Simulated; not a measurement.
# HfNi: moment against volume, part 4 of 4

Aim: scale the cell of HfNi and follow its moments, with and without spin polarisation. The runs shown use PAW.

DFT PBEsol; a Materials Project cell. Earlier steps stand in the parts before.

## Step 21: Volume scaled by 1.1, PAW

Contents of input.yaml:

```yaml
crystal:
  lattice:
    - [1.6526082672, -5.0756594528, 0.0]
    - [1.6526082672, 5.0756594528, 0.0]
    - [0.0, 0.0, 4.1651402661]
  atoms:
    - { symbol: Hf, position: [0.8610144, 0.1389856, 0.75], spin: 0.6 }
    - { symbol: Hf, position: [0.1389856, 0.8610144, 0.25], spin: 0.6 }
    - { symbol: Ni, position: [0.58425451, 0.41574549, 0.75], spin: 1.5 }
    - { symbol: Ni, position: [0.41574549, 0.58425451, 0.25], spin: 1.5 }
magnetization:
  spin_polarized: true
kpoints:
  mp_grid: { grid: [9, 9, 7] }
scf:
  occupations: { method: fermi_dirac, width: 0.08 }
  lower_state_search: "off"
hamiltonian:
  xc: pbesol
  pseudopotentials: { kind: paw }
output:
  forces: true
  stress: true
  eigenvalues: true
  populations: true
```

Run with:

```bash
$ dft run input.yaml --threads 2 --pin off --max-ram 6144MiB --backend cpu --events-out ev --progress --plain --runs-dir out
```

What it wrote (excerpt; [...] marks lines left out):

```text
[...]
Pseudopotentials: kind: paw
Pseudopotential: Hf, paw, valence charge 26, recommended cutoff 420 eV (normal)
Pseudopotential: Ni, paw, valence charge 18, recommended cutoff 420 eV (normal)
Functional definition: PBEsol
[...]
Crystal: 4 atoms, lattice volume = 69.875 Å³
Basis set: ecut = 420 eV, 1365 PW (Γ), exchange–correlation on 72×72×60 points (8 copies of the dense FFT grid, shifted against one another)
Bands: 56, of which v1, the nominal top of the filled ones, is band 44 counted from 1 (43 counted from 0)
Symmetry: 8 space group operations
[...]
WARN: the starting moments were not kept: the SCF closed with an absolute magnetisation of 1.1e-5 μB, where they sum to 4.2 μB in size (4 sites). That is at most 0.1 of that sum. Measured as dr2_m measures the in/out step, that magnetisation stands 1.3e-11 eV from none, at or under the [...]
  atom   3  Ni     0.00000000     0.15143447    -0.00000000
  atom   4  Ni    -0.00000000    -0.15143447     0.00000000
[...]
--- Stress (GPa, compression-positive) ---
      -12.756971      -0.000000       0.000000
       -0.000000     -15.164454       0.000000
        0.000000       0.000000     -14.415288
  P = ⅓ Tr σ = -14.1122 GPa (-141.122 kbar)
--- Band table (eV; the first three rows and the last of 200) ---
[...]
--- Löwdin populations: 4 sites ---
  site symbol       q [e]    m [muB]
     0     Hf     25.9710    -0.0000
     1     Hf     25.9710    -0.0000
     2     Ni     17.7261     0.0000
     3     Ni     17.7261     0.0000
  spilling = 0.006885 (of n_electrons = 88.000000)
```

Wall time 57 s (2 threads of Arm Neoverse V2, shared host); peak memory 0.75 GiB.

In short: total moment 0.00 μB; site moments Hf1 0.00, Hf2 0.00, Ni3 0.00, Ni4 0.00 μB; pressure -14.11 GPa; no gap.

## Step 22: Volume scaled by 1.1, no spin polarisation, PAW

Contents of input.yaml:

```yaml
crystal:
  lattice:
    - [1.6526082672, -5.0756594528, 0.0]
    - [1.6526082672, 5.0756594528, 0.0]
    - [0.0, 0.0, 4.1651402661]
  atoms:
    - { symbol: Hf, position: [0.8610144, 0.1389856, 0.75] }
    - { symbol: Hf, position: [0.1389856, 0.8610144, 0.25] }
    - { symbol: Ni, position: [0.58425451, 0.41574549, 0.75] }
    - { symbol: Ni, position: [0.41574549, 0.58425451, 0.25] }
kpoints:
  mp_grid: { grid: [9, 9, 7] }
scf:
  occupations: { method: fermi_dirac, width: 0.08 }
  lower_state_search: "off"
hamiltonian:
  xc: pbesol
  pseudopotentials: { kind: paw }
output:
  forces: true
  stress: true
  eigenvalues: true
```

Run with:

```bash
$ dft run input.yaml --threads 2 --pin off --max-ram 6144MiB --backend cpu --events-out ev --progress --plain --runs-dir out
```

What it wrote (excerpt; [...] marks lines left out):

```text
[...]
[... 4 set-up lines as earlier in the session ...]
[...]
Crystal: 4 atoms, lattice volume = 69.875 Å³
Basis set: ecut = 420 eV, 1365 PW (Γ), exchange–correlation on 72×72×60 points (8 copies of the dense FFT grid, shifted against one another)
[...]
  atom   1  Hf     0.00000000    -0.14396416    -0.00000000
  atom   2  Hf    -0.00000000     0.14396416     0.00000000
  atom   3  Ni     0.00000000     0.15144737    -0.00000000
  atom   4  Ni    -0.00000000    -0.15144737     0.00000000
[...]
--- Stress (GPa, compression-positive) ---
      -12.756923      -0.000000       0.000000
       -0.000000     -15.164418       0.000000
        0.000000       0.000000     -14.415177
  P = ⅓ Tr σ = -14.1122 GPa (-141.122 kbar)
--- Band table (eV; the first three rows and the last of 100) ---
[...]
```

Run time: 13 s. Hardware: 2 threads of Arm Neoverse V2, shared host; peak memory 0.56 GiB.

In short: pressure -14.11 GPa; no gap.

## Step 23: Volume scaled by 1.1, start moments a quarter as large, PAW

Contents of input.yaml:

```yaml
crystal:
  lattice:
    - [1.6526082672, -5.0756594528, 0.0]
    - [1.6526082672, 5.0756594528, 0.0]
    - [0.0, 0.0, 4.1651402661]
  atoms:
    - { symbol: Hf, position: [0.8610144, 0.1389856, 0.75], spin: 0.15 }
    - { symbol: Hf, position: [0.1389856, 0.8610144, 0.25], spin: 0.15 }
    - { symbol: Ni, position: [0.58425451, 0.41574549, 0.75], spin: 0.375 }
    - { symbol: Ni, position: [0.41574549, 0.58425451, 0.25], spin: 0.375 }
magnetization:
  spin_polarized: true
kpoints:
  mp_grid: { grid: [9, 9, 7] }
scf:
  occupations: { method: fermi_dirac, width: 0.08 }
  lower_state_search: "off"
hamiltonian:
  xc: pbesol
  pseudopotentials: { kind: paw }
output:
  forces: true
  stress: true
  eigenvalues: true
```

Run with:

```bash
$ dft run input.yaml --threads 2 --pin off --max-ram 6144MiB --backend cpu --events-out ev --progress --plain --runs-dir out
```

What it wrote (excerpt; [...] marks lines left out):

```text
[...]
[... 4 set-up lines as earlier in the session ...]
[...]
Crystal: 4 atoms, lattice volume = 69.875 Å³
Basis set: ecut = 420 eV, 1365 PW (Γ), exchange–correlation on 72×72×60 points (8 copies of the dense FFT grid, shifted against one another)
Bands: 54, of which v1, the nominal top of the filled ones, is band 44 counted from 1 (43 counted from 0)
[... 1 set-up line as earlier in the session ...]
[...]
WARN: the starting moments were not kept: the SCF closed with an absolute magnetisation of 2.9e-5 μB, where they sum to 1.05 μB in size (4 sites). That is at most 0.1 of that sum. Measured as dr2_m measures the in/out step, that magnetisation stands 1.4e-10 eV from none, at or under the [...]
E sigma→0 (E₀):  -42807.705560 eV
Entropy (-TS):   -0.061135 eV (-15.284 meV/atom)
Fermi energy:    18.095247 eV
[...]
--- Forces (eV/Å), atoms counted from 1 ---
  atom   1  Hf     0.00000000    -0.14393806    -0.00000000
  atom   2  Hf    -0.00000000     0.14393806     0.00000000
  atom   3  Ni     0.00000000     0.15143311    -0.00000000
  atom   4  Ni    -0.00000000    -0.15143311     0.00000000
[...]
--- Stress (GPa, compression-positive) ---
      -12.756948      -0.000000       0.000000
       -0.000000     -15.164440       0.000000
        0.000000       0.000000     -14.415270
  P = ⅓ Tr σ = -14.1122 GPa (-141.122 kbar)
--- Band table (eV; the first three rows and the last of 200) ---
[...]
```

Run time: 48 s. Hardware: 2 threads of Arm Neoverse V2, shared host; peak memory 0.75 GiB.

Read from it: total moment 0.00 μB; site moments Hf1 0.00, Hf2 0.00, Ni3 0.00, Ni4 0.00 μB; pressure -14.11 GPa; no gap.

## Step 24: Volume scaled by 1.25, PAW

Contents of input.yaml:

```yaml
crystal:
  lattice:
    - [1.7245496288, -5.296613117, 0.0]
    - [1.7245496288, 5.296613117, 0.0]
    - [0.0, 0.0, 4.3464571989]
  atoms:
    - { symbol: Hf, position: [0.8610144, 0.1389856, 0.75], spin: 0.6 }
    - { symbol: Hf, position: [0.1389856, 0.8610144, 0.25], spin: 0.6 }
    - { symbol: Ni, position: [0.58425451, 0.41574549, 0.75], spin: 1.5 }
    - { symbol: Ni, position: [0.41574549, 0.58425451, 0.25], spin: 1.5 }
magnetization:
  spin_polarized: true
kpoints:
  mp_grid: { grid: [9, 9, 7] }
scf:
  occupations: { method: fermi_dirac, width: 0.08 }
  lower_state_search: "off"
hamiltonian:
  xc: pbesol
  pseudopotentials: { kind: paw }
output:
  forces: true
  stress: true
  eigenvalues: true
  populations: true
```

Run with:

```bash
$ dft run input.yaml --threads 2 --pin off --max-ram 6144MiB --backend cpu --events-out ev --progress --plain --runs-dir out
```

What it wrote (excerpt; [...] marks lines left out):

```text
[...]
[... 4 set-up lines as earlier in the session ...]
[...]
Crystal: 4 atoms, lattice volume = 79.403 Å³
Basis set: ecut = 420 eV, 1551 PW (Γ), exchange–correlation on 80×80×60 points (8 copies of the dense FFT grid, shifted against one another)
Bands: 56, of which v1, the nominal top of the filled ones, is band 44 counted from 1 (43 counted from 0)
[... 1 set-up line as earlier in the session ...]
[...]
WARN: the starting moments were not kept: the SCF closed with an absolute magnetisation of 1.2e-5 μB, where they sum to 4.2 μB in size (4 sites). That is at most 0.1 of that sum. Measured as dr2_m measures the in/out step, that magnetisation stands 2.1e-11 eV from none, at or under the [...]
  atom   3  Ni     0.00000000     0.19129983     0.00000000
  atom   4  Ni     0.00000000    -0.19129983     0.00000000
[...]
--- Stress (GPa, compression-positive) ---
      -22.332535       0.000000       0.000000
        0.000000     -24.761286       0.000000
        0.000000       0.000000     -24.465881
  P = ⅓ Tr σ = -23.8532 GPa (-238.532 kbar)
--- Band table (eV; the first three rows and the last of 200) ---
[...]
--- Löwdin populations: 4 sites ---
  site symbol       q [e]    m [muB]
     0     Hf     25.8960     0.0000
     1     Hf     25.8960     0.0000
     2     Ni     17.7657    -0.0000
     3     Ni     17.7657    -0.0000
  spilling = 0.007687 (of n_electrons = 88.000000)
```

Run time: 65 s. Hardware: 2 threads of Arm Neoverse V2, shared host; peak memory 0.8 GiB.

In short: total moment 0.00 μB; site moments Hf1 0.00, Hf2 0.00, Ni3 0.00, Ni4 0.00 μB; pressure -23.85 GPa; no gap.

## Step 25: Volume scaled by 1.25, no spin polarisation, PAW

Contents of input.yaml:

```yaml
crystal:
  lattice:
    - [1.7245496288, -5.296613117, 0.0]
    - [1.7245496288, 5.296613117, 0.0]
    - [0.0, 0.0, 4.3464571989]
  atoms:
    - { symbol: Hf, position: [0.8610144, 0.1389856, 0.75] }
    - { symbol: Hf, position: [0.1389856, 0.8610144, 0.25] }
    - { symbol: Ni, position: [0.58425451, 0.41574549, 0.75] }
    - { symbol: Ni, position: [0.41574549, 0.58425451, 0.25] }
kpoints:
  mp_grid: { grid: [9, 9, 7] }
scf:
  occupations: { method: fermi_dirac, width: 0.08 }
  lower_state_search: "off"
hamiltonian:
  xc: pbesol
  pseudopotentials: { kind: paw }
output:
  forces: true
  stress: true
  eigenvalues: true
  write_density: true
  write_potential: true
  elf: true
  volumetric_format: npy
```

Run with:

```bash
$ dft run input.yaml --threads 2 --pin off --max-ram 6144MiB --backend cpu --events-out ev --progress --plain --runs-dir out
```

What it wrote (excerpt; [...] marks lines left out):

```text
[...]
[... 4 set-up lines as earlier in the session ...]
[...]
Crystal: 4 atoms, lattice volume = 79.403 Å³
Basis set: ecut = 420 eV, 1551 PW (Γ), exchange–correlation on 80×80×60 points (8 copies of the dense FFT grid, shifted against one another)
[...]
  atom   1  Hf     0.00000000    -0.35257393     0.00000000
  atom   2  Hf     0.00000000     0.35257393     0.00000000
  atom   3  Ni     0.00000000     0.19135122     0.00000000
  atom   4  Ni     0.00000000    -0.19135122     0.00000000
[...]
--- Stress (GPa, compression-positive) ---
      -22.332096       0.000000       0.000000
        0.000000     -24.760984       0.000000
        0.000000       0.000000     -24.465378
  P = ⅓ Tr σ = -23.8528 GPa (-238.528 kbar)
--- Band table (eV; the first three rows and the last of 100) ---
[...]
```

Wall time 16 s (2 threads of Arm Neoverse V2, shared host); peak memory 0.59 GiB.

Read from it: pressure -23.85 GPa; no gap.

The fields are shown in the conventional cell of this run's space group, carried over from its grid by interpolation.

Density in a lattice plane of the grid's cell (edges 10.59 and 4.35 Å, at 0.000 of the third edge), which holds Hf and Ni.

Ten even steps from '0' (0.09 e/Å³) to '9' (49.98 e/Å³):
```
000110000010000000000000
001640000292000000000000
000110000010000000000000
000000000000000000000000
000000000000001000001100
000000000000029200004610
000000000000001000001100
000000000000000000000000
```
Columns run along the first of these edges and rows up along the second, over one cell in 24 and 8 even steps from the bottom left corner. Atoms in the plane (fractional): Hf at (0.14, 0.75), Hf at (0.86, 0.25), Ni at (0.42, 0.75), Ni at (0.58, 0.25).

ELF in the same plane.

Values, 6 rows by 12 columns:
```
0.21 0.70 0.83 0.19 0.20 0.47 0.17 0.44 0.31 0.31 0.32 0.33
0.21 0.70 0.83 0.19 0.20 0.47 0.17 0.44 0.31 0.31 0.32 0.33
0.27 0.09 0.12 0.26 0.50 0.22 0.33 0.22 0.50 0.26 0.12 0.09
0.21 0.33 0.32 0.31 0.31 0.44 0.17 0.47 0.20 0.19 0.83 0.70
0.21 0.33 0.32 0.31 0.31 0.44 0.17 0.47 0.20 0.19 0.83 0.70
0.27 0.09 0.12 0.26 0.50 0.22 0.33 0.22 0.50 0.26 0.12 0.09
```
Columns run along the first of these edges and rows up along the second, over one cell in 12 and 6 even steps from the bottom left corner. Atoms in the plane (fractional): Hf at (0.14, 0.75), Hf at (0.86, 0.25), Ni at (0.42, 0.75), Ni at (0.58, 0.25).

Both are smooth fields of the valence electrons: close to the nuclei they are not physical.

Outside the cores ELF peaks at 0.54 beside Ni, off the lines to its neighbours, 1.5 Å from Ni.

## Step 26: The series in one table

| method | volume × | start | largest site moment (μB) | total moment (μB) | pressure (GPa) | gain by magnetism (meV/atom) |
| --- | --- | --- | --- | --- | --- | --- |
| PAW | 0.66 | no spin | – | – | 154.6 | – |
| PAW | 0.66 | moments | 0.00 | 0.00 | 154.6 | 0.0 |
| PAW | 0.66 | small moments | 0.00 | 0.00 | 154.6 | 0.0 |
| PAW | 0.74 | no spin | – | – | 88.3 | – |
| PAW | 0.74 | moments | 0.00 | 0.00 | 88.3 | 0.0 |
| PAW | 0.74 | small moments | 0.00 | 0.00 | 88.3 | 0.0 |
| PAW | 0.8 | no spin | – | – | 55.3 | – |
| PAW | 0.8 | moments | 0.00 | 0.00 | 55.3 | 0.0 |
| PAW | 0.86 | no spin | – | – | 31.5 | – |
| PAW | 0.86 | moments | 0.00 | 0.00 | 31.5 | 0.0 |
| PAW | 0.92 | no spin | – | – | 14.3 | – |
| PAW | 0.92 | moments | 0.00 | 0.00 | 14.3 | 0.0 |
| PAW | 0.96 | no spin | – | – | 5.5 | – |
| PAW | 0.96 | moments | 0.00 | 0.00 | 5.5 | 0.0 |
| PAW | 0.96 | small moments | 0.00 | 0.00 | 5.5 | 0.0 |
| PAW | 1 | no spin | – | – | -1.6 | – |
| PAW | 1 | moments | 0.00 | 0.00 | -1.6 | 0.0 |
| PAW | 1.04 | no spin | – | – | -7.4 | – |
| PAW | 1.04 | moments | 0.00 | 0.00 | -7.4 | 0.0 |
| PAW | 1.1 | no spin | – | – | -14.1 | – |
| PAW | 1.1 | moments | 0.00 | 0.00 | -14.1 | 0.0 |
| PAW | 1.1 | small moments | 0.00 | 0.00 | -14.1 | 0.0 |
| PAW | 1.25 | no spin | – | – | -23.9 | – |
| PAW | 1.25 | moments | 0.00 | 0.00 | -23.9 | 0.0 |

## Step 27: Summary of results

What follows sums up all 4 parts.

| quantity | value |
| --- | --- |
| total moment at 0.66 (PAW) | 0.00 μB |
| total moment at 1 (PAW) | 0.00 μB |
| total moment at 1.25 (PAW) | 0.00 μB |

By PAW the cell keeps no net moment at any of these volumes. Spin-orbit coupling is left out, though the cell holds Hf; in elements this heavy it can shift bands and gaps by tenths of an eV.
